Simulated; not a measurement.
# InSb: the cost of one run

Program: an electronic-structure code. Level of theory: DFT PBE, scalar-relativistic, plane waves, PAW. These are calculated values, not measurements.

## (1) The structure to begin with

The structure is cubic, space group Fm-3m (No. 225). The conventional cell has a = 6.147 Å, b = 6.147 Å, c = 6.147 Å, α = 90.00°, β = 90.00°, γ = 90.00°. Around In (site symmetry m-3m) lie 6 Sb at 3.07 Å. Sb (site symmetry m-3m) has 6 In at 3.07 Å as nearest neighbours.

Structure file:

```
In Sb
1.0
     0.00000    3.07351    3.07351
     3.07351    0.00000    3.07351
     3.07351    3.07351    0.00000
In Sb
1 1
Direct
  0.00000 0.00000 0.00000
  0.50000 0.50000 0.50000
```

The structure comes from the Materials Project (structure only).

## (2) A random distortion, cell strained

The change: strain xx, yy, zz, yz, xz, xy = +1.2, +1.4, +1.9, -0.1, -0.5, +0.2 %; atoms moved by 0.03 Å root mean square, at most 0.03 Å.

Contents of input.yaml:

```yaml
crystal:
  lattice:
    - [-0.009927447, 3.1135916095, 3.1295124069]
    - [3.09478171, 0.0032271887, 3.1163577712]
    - [3.115589393, 3.1212446569, -0.0175804944]
  atoms:
    - { symbol: In, position: [-0.0009516797, 0.0078167882, -0.0056368722] }
    - { symbol: Sb, position: [0.5009516797, 0.4921832118, 0.5056368722] }
basis:
  ecutwfc: 420
kpoints:
  mp_grid: { grid: [10, 10, 10] }
hamiltonian:
  xc: pbe
scf:
  occupations: { method: gaussian, width: 0.1 }
output:
  forces: true
  stress: true
  eigenvalues: true
```

Run with:

```bash
$ dft run input.yaml --threads 1 --pin off --max-ram 1331MiB --backend cpu --events-out ev --progress --plain --runs-dir out
```

Q: Estimate wall time and peak memory on 1 thread of an x86-64 CPU, shared host.

About 48 s, with a peak of 0.82 GiB.
